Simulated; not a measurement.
# GeN+ (singlet): wave-function methods side by side at distance Ge1–N2 = 4.241 Å, 6-31G

How much of the correlation energy of GeN+ (singlet) does each wave-function method recover here?

Method: 6-31G, core rule «outside noble gas», up to 15 orbitals frozen; program: unnamed code, Gaussian basis.

The runs, in order: UHF; CCSD(T) on RHF; BCCD(T) on RHF; CISD; CCSDT(Q) on RHF; CCSDTQ on RHF; CASSCF and MRCISD+Q, 2 electrons in 2 orbitals; CASSCF and NEVPT2, 2 electrons in 2 orbitals; CASSCF and MRCISD+Q, 8 electrons in 8 orbitals; CASSCF and NEVPT4(SD), 8 electrons in 8 orbitals; CASSCF and NEVPT2, 8 electrons in 8 orbitals; Full CI; Full CI in the symmetry of the determinant.

30 further runs of the same task are left out: 6 for a known fault of the program, 22 that didn't finish, 2 set aside as unsound or not needed. Runs told in other sessions of the task aren't counted.

## 1. The system

The geometry derives from a PBE0/def2-TZVP stationary point (not a proven minimum). One bond is set to the value named and the two fragments are kept rigid. No spin-orbit coupling is included. The filled d shell of Ge may be among the frozen orbitals whatever the setting's name suggests.

2 atoms, charge 1, spin multiplicity 1.

Atoms are counted from 1 here; the program's logs count them from 0.

No contacts short enough for the rule that draws bonds.

In the tables R marks a restricted determinant and U an unrestricted one; 'pair' is the active space of 2 electrons in 2 orbitals; 'valence' is the active space of 8 electrons in 8 orbitals; energies count from the table's Hartree-Fock row.

## 2. UHF

Input file in.yaml:

```yaml
crystal:
  periodic: [false, false, false]
  atoms:
    - {symbol: Ge, position_ang: [0.000000, 0.000000, 0.000000]}
    - {symbol: N, position_ang: [0.000000, 0.000000, 4.241000]}
basis:
  gaussian: {orbitals: 6-31G}
total_charge: 1
magnetization: {spin_polarized: true, initial_magnetization: 0}
hamiltonian: {xc: hf}
output: {orbitals: {seedname: orbitals}}
```

Command:

```console
dft run in.yaml --threads 1 --pin off --events-out ev --progress --plain --max-ram 2393MiB
```

Output:

```text
Functional definition: HF
  name "HF"
  cite "Fock, Z. Phys. 61, 126 (1930) doi:10.1007/BF01340294"
  parent pbe
  exchange = exact_x
  correlation = 0
382 factors; integrals over basis functions are off by at most 6.1e-4 eV
mean field evaluation 1: about -57918.1973 eV, gradient 2.8e1 eV
mean field evaluation 2: about -57918.2272 eV, gradient 2.7e1 eV
mean field evaluation 4: about -57919.7740 eV, gradient 2.2e1 eV
mean field evaluation 8: about -57921.3314 eV, gradient 1.5e1 eV
mean field evaluation 16: about -57927.6331 eV, gradient 2.0e-4 eV
mean field evaluation 32: about -57933.9011 eV, gradient 9.8e-2 eV
mean field evaluation 64: about -57933.9012 eV, gradient 2.8e-4 eV
mean field evaluation 96: about -57931.3715 eV, gradient 1.7e0 eV
mean field evaluation 128: about -57933.8842 eV, gradient 1.3e0 eV
mean field evaluation 160: about -57933.9012 eV, gradient 6.1e-1 eV
mean field evaluation 192: about -57933.8964 eV, gradient 1.9e0 eV
mean field evaluation 224: about -57933.8445 eV, gradient 1.9e0 eV
mean field evaluation 256: about -57933.9080 eV, gradient 3.8e-2 eV
mean field evaluation 288: about -57933.3205 eV, gradient 7.8e0 eV
mean field evaluation 320: about -57933.9081 eV, gradient 1.8e-1 eV
mean field evaluation 352: about -57932.0826 eV, gradient 2.2e-1 eV
mean field evaluation 384: about -57933.9111 eV, gradient 6.5e-3 eV
mean field evaluation 416: about -57927.6331 eV, gradient 3.8e-4 eV
mean field evaluation 448: about -57933.9080 eV, gradient 5.8e-2 eV
mean field -57933.91879688 eV, -2129.0322467648 hartree, gradient 3.9e-6 eV, S^2 2.000971; 12 other end points of the search recorded, 0 dependent functions left out
reference -57933.91879688 eV, -2129.0322467648 hartree; 19, 19 occupied and 19, 19 virtual orbitals, 382 factors
Total energy: -57933.91879688 eV, -2129.0322467648 hartree
```

Wall time 1.9 s (1 thread of Intel Xeon 6975P-C, shared host).

From the report: ⟨S²⟩ of the determinant 2.001 (pure singlet: 0.00). The determinant of HF (⟨S²⟩ 2.00) is far from a pure spin state, so its energy mixes those of several spin states; that is harmless only where they are near-degenerate.

The unrestricted solution breaks the spin symmetry, so the restricted determinant is unstable here.

## 3. CCSD(T) on RHF

Edit in.yaml of step 2 so:

```diff
@@ -8,4 +8,3 @@
 total_charge: 1
-magnetization: {spin_polarized: true, initial_magnetization: 0}
-hamiltonian: {xc: hf}
-output: {orbitals: {seedname: orbitals}}
+magnetization: {spin_polarized: false}
+correlation: {method: ccsd_t, electrons: outside_noble_gas}
```

Same command.

Output, shortened:

```text
Functional definition: HF
  name "HF"
  cite "Fock, Z. Phys. 61, 126 (1930) doi:10.1007/BF01340294"
  parent pbe
[...]
382 factors; integrals over basis functions are off by at most 6.1e-4 eV
[...]
mean field -57927.63310514 eV, -2128.8012518538 hartree, gradient 2.2e-6 eV, S^2 0.000000; 19 other end points of the search recorded, 0 dependent functions left out; unrestricted orbitals would lower it
[...]
determinant -57927.63310514 eV, -2128.8012518538 hartree, with singles and doubles -57933.27477892 eV, -2129.0085795413 hartree
determinant -57926.22791624 eV, -2128.7496121144 hartree, with singles and doubles -57932.64088673 eV, -2128.9852844328 hartree
determinant -57924.70106924 eV, -2128.6935015221 hartree, with no singles and doubles
determinant -57924.66469505 eV, -2128.6921647953 hartree, with no singles and doubles
determinant -57924.15816482 eV, -2128.6735501524 hartree, with no singles and doubles
determinant -57924.13819045 eV, -2128.6728161079 hartree, with no singles and doubles
unrestricted determinant -57933.91879686 eV, -2129.0322467639 hartree, S^2 2.0010
15 core orbitals not correlated: weight in the atoms' cores, before any rotation towards them, 1.000 or more for the frozen orbitals, at most 0.000 for the correlated occupied ones
reference -57927.63310514 eV, -2128.8012518538 hartree; 4, 4 occupied and 19, 19 virtual orbitals, 382 factors
second order -4.89943783 eV of doubles, -0.00000000 eV of singles
cycle   1  -3.78843719 eV  change    -1.2e0 eV  update   1.5e-1
[...]
cycle  29  -6.70017485 eV  change    2.3e-6 eV  update   1.1e-6
perturbative correction -0.71284347 eV, -0.0261965144 hartree
WARN: these amplitudes may be one of several solutions (largest doubles amplitude 0.85, level shift 9.38 eV)
Total energy: -57935.04612346 eV, -2129.0736752525 hartree
```

Run time: 4.4 s. Hardware: 1 thread of Intel Xeon 6975P-C, shared host.

From the report: correlation -7.4130 eV; T1 0.073; largest double amplitude 0.85. The report flags that the cluster equations may have other roots.

## 4. BCCD(T) on RHF

Edit in.yaml of step 3 so:

```diff
@@ -9,2 +9,2 @@
 magnetization: {spin_polarized: false}
-correlation: {method: ccsd_t, electrons: outside_noble_gas}
+correlation: {method: bccd_t, electrons: outside_noble_gas}
```

Same command.

Output, shortened:

```text
Functional definition: HF
  name "HF"
  cite "Fock, Z. Phys. 61, 126 (1930) doi:10.1007/BF01340294"
  parent pbe
[...]
382 factors; integrals over basis functions are off by at most 6.1e-4 eV
[...]
mean field -57927.63310514 eV, -2128.8012518538 hartree, gradient 2.2e-6 eV, S^2 0.000000; 19 other end points of the search recorded, 0 dependent functions left out; unrestricted orbitals would lower it
[...]
determinant -57927.63310514 eV, -2128.8012518538 hartree, with singles and doubles -57933.27477892 eV, -2129.0085795413 hartree
determinant -57926.22791624 eV, -2128.7496121144 hartree, with singles and doubles -57932.64088673 eV, -2128.9852844328 hartree
determinant -57924.70106924 eV, -2128.6935015221 hartree, with no singles and doubles
determinant -57924.66469505 eV, -2128.6921647953 hartree, with no singles and doubles
determinant -57924.15816482 eV, -2128.6735501524 hartree, with no singles and doubles
determinant -57924.13819045 eV, -2128.6728161079 hartree, with no singles and doubles
unrestricted determinant -57933.91879686 eV, -2129.0322467639 hartree, S^2 2.0010
15 core orbitals not correlated: weight in the atoms' cores, before any rotation towards them, 1.000 or more for the frozen orbitals, at most 0.000 for the correlated occupied ones
reference -57927.63310514 eV, -2128.8012518538 hartree; 4, 4 occupied and 19, 19 virtual orbitals, 382 factors
second order -4.89943783 eV of doubles, -0.00000000 eV of singles
cycle   1  -3.84773815 eV  change    -1.2e0 eV  update   1.5e-1
[...]
cycle  31  -6.72562188 eV  change    5.9e-6 eV  update   4.1e-7
perturbative correction -0.55428956 eV, -0.0203697655 hartree
WARN: these amplitudes may be one of several solutions (largest doubles amplitude 0.83, level shift 9.38 eV)
Total energy: -57934.91301658 eV, -2129.0687836647 hartree
```

Wall time 4.6 s (1 thread of Intel Xeon 6975P-C, shared host).

From the report: correlation -7.2799 eV; largest double amplitude 0.83. The report flags that the cluster equations may have other roots.

## 5. CISD

Edit in.yaml of step 4 so:

```diff
@@ -8,3 +8,2 @@
 total_charge: 1
-magnetization: {spin_polarized: false}
-correlation: {method: bccd_t, electrons: outside_noble_gas}
+correlation: {active_space: {ras: {orbitals: [4, 0, 19], electrons: 8, max_holes: 2, max_particles: 2}, fixed_orbitals: true}}
```

Same command.

Output, shortened:

```text
Functional definition: HF
  name "HF"
  cite "Fock, Z. Phys. 61, 126 (1930) doi:10.1007/BF01340294"
  parent pbe
[...]
382 factors; integrals over basis functions are off by at most 6.1e-4 eV
[...]
mean field -57927.63310514 eV, -2128.8012518538 hartree, gradient 2.2e-6 eV, S^2 0.000000; 16 other end points of the search recorded, 0 dependent functions left out
reference -57927.63310514 eV, -2128.8012518538 hartree; 19, 19 occupied and 19, 19 virtual orbitals, 382 factors
state -57933.27336904 eV, -2129.0085277291 hartree
Total energy: -57933.27336904 eV, -2129.0085277291 hartree
```

It took 0.96 s on 1 thread of Intel Xeon 6975P-C, shared host.

From the report: 2,343 determinants.

## 6. CCSDT(Q) on RHF

Edit in.yaml of step 5 so:

```diff
@@ -8,2 +8,3 @@
 total_charge: 1
-correlation: {active_space: {ras: {orbitals: [4, 0, 19], electrons: 8, max_holes: 2, max_particles: 2}, fixed_orbitals: true}}
+magnetization: {spin_polarized: false}
+correlation: {method: ccsdt_q, electrons: outside_noble_gas}
```

The command is unchanged.

Output, shortened:

```text
Functional definition: HF
  name "HF"
  cite "Fock, Z. Phys. 61, 126 (1930) doi:10.1007/BF01340294"
  parent pbe
[...]
594 factors; integrals over basis functions are off by at most 8.8e-8 eV
[...]
mean field -57927.63304834 eV, -2128.8012497664 hartree, gradient 2.2e-6 eV, S^2 0.000000; 19 other end points of the search recorded, 0 dependent functions left out; unrestricted orbitals would lower it
[...]
determinant -57927.63304834 eV, -2128.8012497664 hartree, with singles and doubles -57933.27487339 eV, -2129.0085830128 hartree
determinant -57926.22789345 eV, -2128.7496112768 hartree, with singles and doubles -57932.64102545 eV, -2128.9852895309 hartree
determinant -57924.70108996 eV, -2128.6935022836 hartree, with no singles and doubles
determinant -57924.66478993 eV, -2128.6921682821 hartree, with no singles and doubles
determinant -57924.15820279 eV, -2128.6735515479 hartree, with no singles and doubles
determinant -57924.13820258 eV, -2128.6728165537 hartree, with no singles and doubles
unrestricted determinant -57933.91886837 eV, -2129.0322493919 hartree, S^2 2.0010
15 core orbitals not correlated: weight in the atoms' cores, before any rotation towards them, 1.000 or more for the frozen orbitals, at most 0.000 for the correlated occupied ones
reference -57927.63304834 eV, -2128.8012497664 hartree; 4, 4 occupied and 19, 19 virtual orbitals, 594 factors
second order -4.89977811 eV of doubles, -0.00000000 eV of singles
cycle   1  -3.78854311 eV  change    -1.2e0 eV  update   1.5e-1
[...]
cycle  70  -7.16269187 eV  change   -2.1e-7 eV  update   1.1e-7
perturbative correction -0.09720993 eV, -0.0035723990 hartree
WARN: these amplitudes may be one of several solutions (largest doubles amplitude 0.93, level shift 9.38 eV)
Total energy: -57934.89295014 eV, -2129.0680462367 hartree
```

Run time: 7.5 s. Hardware: 1 thread of Intel Xeon 6975P-C, shared host.

From the report: correlation -7.2599 eV; T1 0.070; largest double amplitude 0.93. The report flags that the cluster equations may have other roots.

## 7. CCSDTQ on RHF

Edit in.yaml of step 6 so:

```diff
@@ -9,2 +9,2 @@
 magnetization: {spin_polarized: false}
-correlation: {method: ccsdt_q, electrons: outside_noble_gas}
+correlation: {method: ccsdtq, electrons: outside_noble_gas}
```

Same command.

Output:

```text
Functional definition: HF
  name "HF"
  cite "Fock, Z. Phys. 61, 126 (1930) doi:10.1007/BF01340294"
  parent pbe
  exchange = exact_x
  correlation = 0
594 factors; integrals over basis functions are off by at most 8.8e-8 eV
mean field evaluation 1: about -57918.2229 eV, gradient 3.9e1 eV
mean field evaluation 2: about -57918.2707 eV, gradient 3.8e1 eV
mean field evaluation 4: about -57919.7560 eV, gradient 3.1e1 eV
mean field evaluation 8: about -57921.2687 eV, gradient 2.1e1 eV
mean field evaluation 16: about -57927.6330 eV, gradient 2.7e-3 eV
mean field evaluation 32: about -57924.1693 eV, gradient 2.0e1 eV
mean field evaluation 64: about -57924.6646 eV, gradient 2.3e-1 eV
mean field evaluation 96: about -57925.4826 eV, gradient 5.8e0 eV
mean field evaluation 128: about -57925.6024 eV, gradient 1.6e1 eV
mean field evaluation 160: about -57924.0124 eV, gradient 1.5e1 eV
mean field evaluation 192: about -57927.6330 eV, gradient 2.2e-6 eV
mean field evaluation 224: about -57927.6330 eV, gradient 8.7e-5 eV
mean field evaluation 256: about -57924.1382 eV, gradient 2.6e-3 eV
mean field evaluation 288: about -57924.1235 eV, gradient 6.9e-3 eV
mean field evaluation 320: about -57924.7010 eV, gradient 1.1e-1 eV
mean field evaluation 352: about -57924.1382 eV, gradient 4.0e-2 eV
mean field evaluation 384: about -57924.1582 eV, gradient 4.5e-4 eV
mean field evaluation 416: about -57921.7027 eV, gradient 2.3e-1 eV
mean field evaluation 448: about -57924.1096 eV, gradient 5.1e0 eV
mean field evaluation 480: about -57927.3809 eV, gradient 8.0e0 eV
mean field evaluation 512: about -57924.1382 eV, gradient 1.9e-4 eV
mean field evaluation 544: about -57924.1235 eV, gradient 2.4e-4 eV
mean field evaluation 576: about -57924.1585 eV, gradient 1.3e-1 eV
mean field evaluation 608: about -57924.1381 eV, gradient 1.2e-2 eV
mean field evaluation 640: about -57921.7038 eV, gradient 1.6e-3 eV
mean field -57927.63304834 eV, -2128.8012497664 hartree, gradient 2.2e-6 eV, S^2 0.000000; 19 other end points of the search recorded, 0 dependent functions left out; unrestricted orbitals would lower it
[... 18 lines left out ...]
determinant -57927.63304834 eV, -2128.8012497664 hartree, with singles and doubles -57933.27487339 eV, -2129.0085830128 hartree
determinant -57926.22789345 eV, -2128.7496112768 hartree, with singles and doubles -57932.64102545 eV, -2128.9852895309 hartree
determinant -57924.70108996 eV, -2128.6935022836 hartree, with no singles and doubles
determinant -57924.66478993 eV, -2128.6921682821 hartree, with no singles and doubles
determinant -57924.15820279 eV, -2128.6735515479 hartree, with no singles and doubles
determinant -57924.13820258 eV, -2128.6728165537 hartree, with no singles and doubles
unrestricted determinant -57933.91886837 eV, -2129.0322493919 hartree, S^2 2.0010
15 core orbitals not correlated: weight in the atoms' cores, before any rotation towards them, 1.000 or more for the frozen orbitals, at most 0.000 for the correlated occupied ones
[... 1 line left out ...]
second order -4.89977811 eV of doubles, -0.00000000 eV of singles
[... 299 lines left out ...]
the amplitudes didn't converge, or were refused; trying again from the screening CCSD amplitudes
[... 299 lines left out ...]
Error: not converged in 300 cycles: update norm 5.957e-5, energy change -6.191e-5 eV, smallest ratio of the change in the update to the step in singles and doubles: 1.1e-4
```

It took 5.6 min on 1 thread of Intel Xeon 6975P-C, shared host.

The run did not converge; it gives no energy for the table.

## 8. CASSCF and MRCISD+Q, 2 electrons in 2 orbitals

Edit in.yaml of step 7 so:

```diff
@@ -8,3 +8,2 @@
 total_charge: 1
-magnetization: {spin_polarized: false}
-correlation: {method: ccsdtq, electrons: outside_noble_gas}
+correlation: {method: fic_mrcisd_q, electrons: outside_noble_gas, active_space: {window: {electrons: 2, orbitals: 2}}}
```

Same command.

Output, shortened:

```text
Functional definition: HF
  name "HF"
  cite "Fock, Z. Phys. 61, 126 (1930) doi:10.1007/BF01340294"
  parent pbe
[...]
382 factors; integrals over basis functions are off by at most 6.1e-4 eV
[...]
mean field -57927.63310514 eV, -2128.8012518538 hartree, gradient 2.2e-6 eV, S^2 0.000000; 16 other end points of the search recorded, 0 dependent functions left out; unrestricted orbitals would lower it
reference -57927.63310514 eV, -2128.8012518538 hartree; 19, 19 occupied and 19, 19 virtual orbitals, 382 factors
state -57932.12991890 eV, -2128.9665067114 hartree
contracted CI cycle   1: correlation 0.00000000 eV, 0.0000000000 hartree, residual 1.09e1 eV
contracted CI cycle   2: correlation -2.26046373 eV, -0.0830705099 hartree, residual 2.09e0 eV
contracted CI cycle   3: correlation -2.34915219 eV, -0.0863297508 hartree, residual 5.14e-1 eV
[...]
contracted CI cycle   9: correlation -2.39671518 eV, -0.0880776583 hartree, residual 3.79e-2 eV
contracted CI cycle  10: correlation -2.39675195 eV, -0.0880790095 hartree, residual 1.55e-2 eV
contracted CI cycle  11: correlation -2.39675808 eV, -0.0880792348 hartree, residual 5.08e-3 eV
contracted CI cycle  12: correlation -2.39675876 eV, -0.0880792598 hartree, residual 2.37e-3 eV
contracted CI cycle  13: correlation -2.39675905 eV, -0.0880792704 hartree, residual 2.28e-3 eV
contracted CI cycle  14: correlation -2.39675943 eV, -0.0880792843 hartree, residual 2.65e-3 eV
contracted CI cycle  15: correlation -2.39675968 eV, -0.0880792938 hartree, residual 1.44e-3 eV
contracted CI cycle  16: correlation -2.39675975 eV, -0.0880792963 hartree, residual 7.72e-4 eV
contracted CI cycle  17: correlation -2.39675977 eV, -0.0880792969 hartree, residual 3.34e-4 eV
state -57932.12991890 eV, -2128.9665067114 hartree; corrected -57934.77733696 eV, -2129.0637975308 hartree
Total energy: -57934.77733696 eV, -2129.0637975308 hartree
```

Run time: 3.3 s. Hardware: 1 thread of Intel Xeon 6975P-C, shared host.

From the report: 4 determinants; active occupations 1.00, 1.00.

## 9. CASSCF and NEVPT2, 2 electrons in 2 orbitals

Edit in.yaml of step 8 so:

```diff
@@ -8,2 +8,2 @@
 total_charge: 1
-correlation: {method: fic_mrcisd_q, electrons: outside_noble_gas, active_space: {window: {electrons: 2, orbitals: 2}}}
+correlation: {method: sc_nevpt2, electrons: outside_noble_gas, active_space: {window: {electrons: 2, orbitals: 2}}}
```

The command is unchanged.

Output, shortened:

```text
Functional definition: HF
  name "HF"
  cite "Fock, Z. Phys. 61, 126 (1930) doi:10.1007/BF01340294"
  parent pbe
[...]
382 factors; integrals over basis functions are off by at most 6.1e-4 eV
[...]
mean field -57927.63310514 eV, -2128.8012518538 hartree, gradient 2.2e-6 eV, S^2 0.000000; 16 other end points of the search recorded, 0 dependent functions left out; unrestricted orbitals would lower it
reference -57927.63310514 eV, -2128.8012518538 hartree; 19, 19 occupied and 19, 19 virtual orbitals, 382 factors
state -57932.12991890 eV, -2128.9665067114 hartree
state -57932.12991890 eV, -2128.9665067114 hartree; corrected -57933.83475077 eV, -2129.0291581271 hartree
Total energy: -57933.83475077 eV, -2129.0291581271 hartree
```

Wall time 3.2 s (1 thread of Intel Xeon 6975P-C, shared host).

From the report: 4 determinants; active occupations 1.00, 1.00.

## 10. CASSCF and MRCISD+Q, 8 electrons in 8 orbitals

Input file in.yaml:

```yaml
crystal:
  periodic: [false, false, false]
  atoms:
    - {symbol: Ge, position_ang: [0.000000, 0.000000, 0.000000]}
    - {symbol: N, position_ang: [0.000000, 0.000000, 4.241000]}
basis:
  gaussian: {orbitals: 6-31G}
total_charge: 1
correlation: {method: fic_mrcisd_q, electrons: outside_noble_gas, active_space: {window: {electrons: 8, orbitals: 8}, shells: [{species: Ge, l: s, shell: 4}, {species: Ge, l: p, shell: 4}, {species: "N", l: s, shell: 2}, {species: "N", l: p, shell: 2}]}}
```

The command is unchanged.

Output, shortened:

```text
Functional definition: HF
  name "HF"
  cite "Fock, Z. Phys. 61, 126 (1930) doi:10.1007/BF01340294"
  parent pbe
[...]
594 factors; integrals over basis functions are off by at most 8.8e-8 eV
[...]
mean field -57927.63304834 eV, -2128.8012497664 hartree, gradient 2.2e-6 eV, S^2 0.000000; 16 other end points of the search recorded, 0 dependent functions left out; unrestricted orbitals would lower it
reference -57927.63304834 eV, -2128.8012497664 hartree; 19, 19 occupied and 19, 19 virtual orbitals, 594 factors
state -57933.60968470 eV, -2129.0208871018 hartree
contracted CI cycle   1: correlation 0.00000000 eV, 0.0000000000 hartree, residual 9.13e0 eV
contracted CI cycle   2: correlation -1.19029475 eV, -0.0437425252 hartree, residual 1.26e0 eV
contracted CI cycle   3: correlation -1.21455273 eV, -0.0446339896 hartree, residual 2.88e-1 eV
contracted CI cycle   4: correlation -1.21587593 eV, -0.0446826161 hartree, residual 5.63e-2 eV
contracted CI cycle   5: correlation -1.21592843 eV, -0.0446845457 hartree, residual 1.70e-2 eV
contracted CI cycle   6: correlation -1.21593341 eV, -0.0446847287 hartree, residual 4.69e-3 eV
contracted CI cycle   7: correlation -1.21593376 eV, -0.0446847416 hartree, residual 1.24e-3 eV
state -57933.60968470 eV, -2129.0208871018 hartree; corrected -57934.84998955 eV, -2129.0664674644 hartree
Total energy: -57934.84998955 eV, -2129.0664674644 hartree
Checks for a lower state left out: starts, orbital_swaps
```

Run time: 3.5 s. Hardware: 1 thread of Intel Xeon 6975P-C, shared host.

From the report: 1,216 determinants; active occupations 2.00, 1.94, 1.01, 1.00, 1.00, 0.99, 0.03, 0.03.

(Part 1 of 2 ends here.)
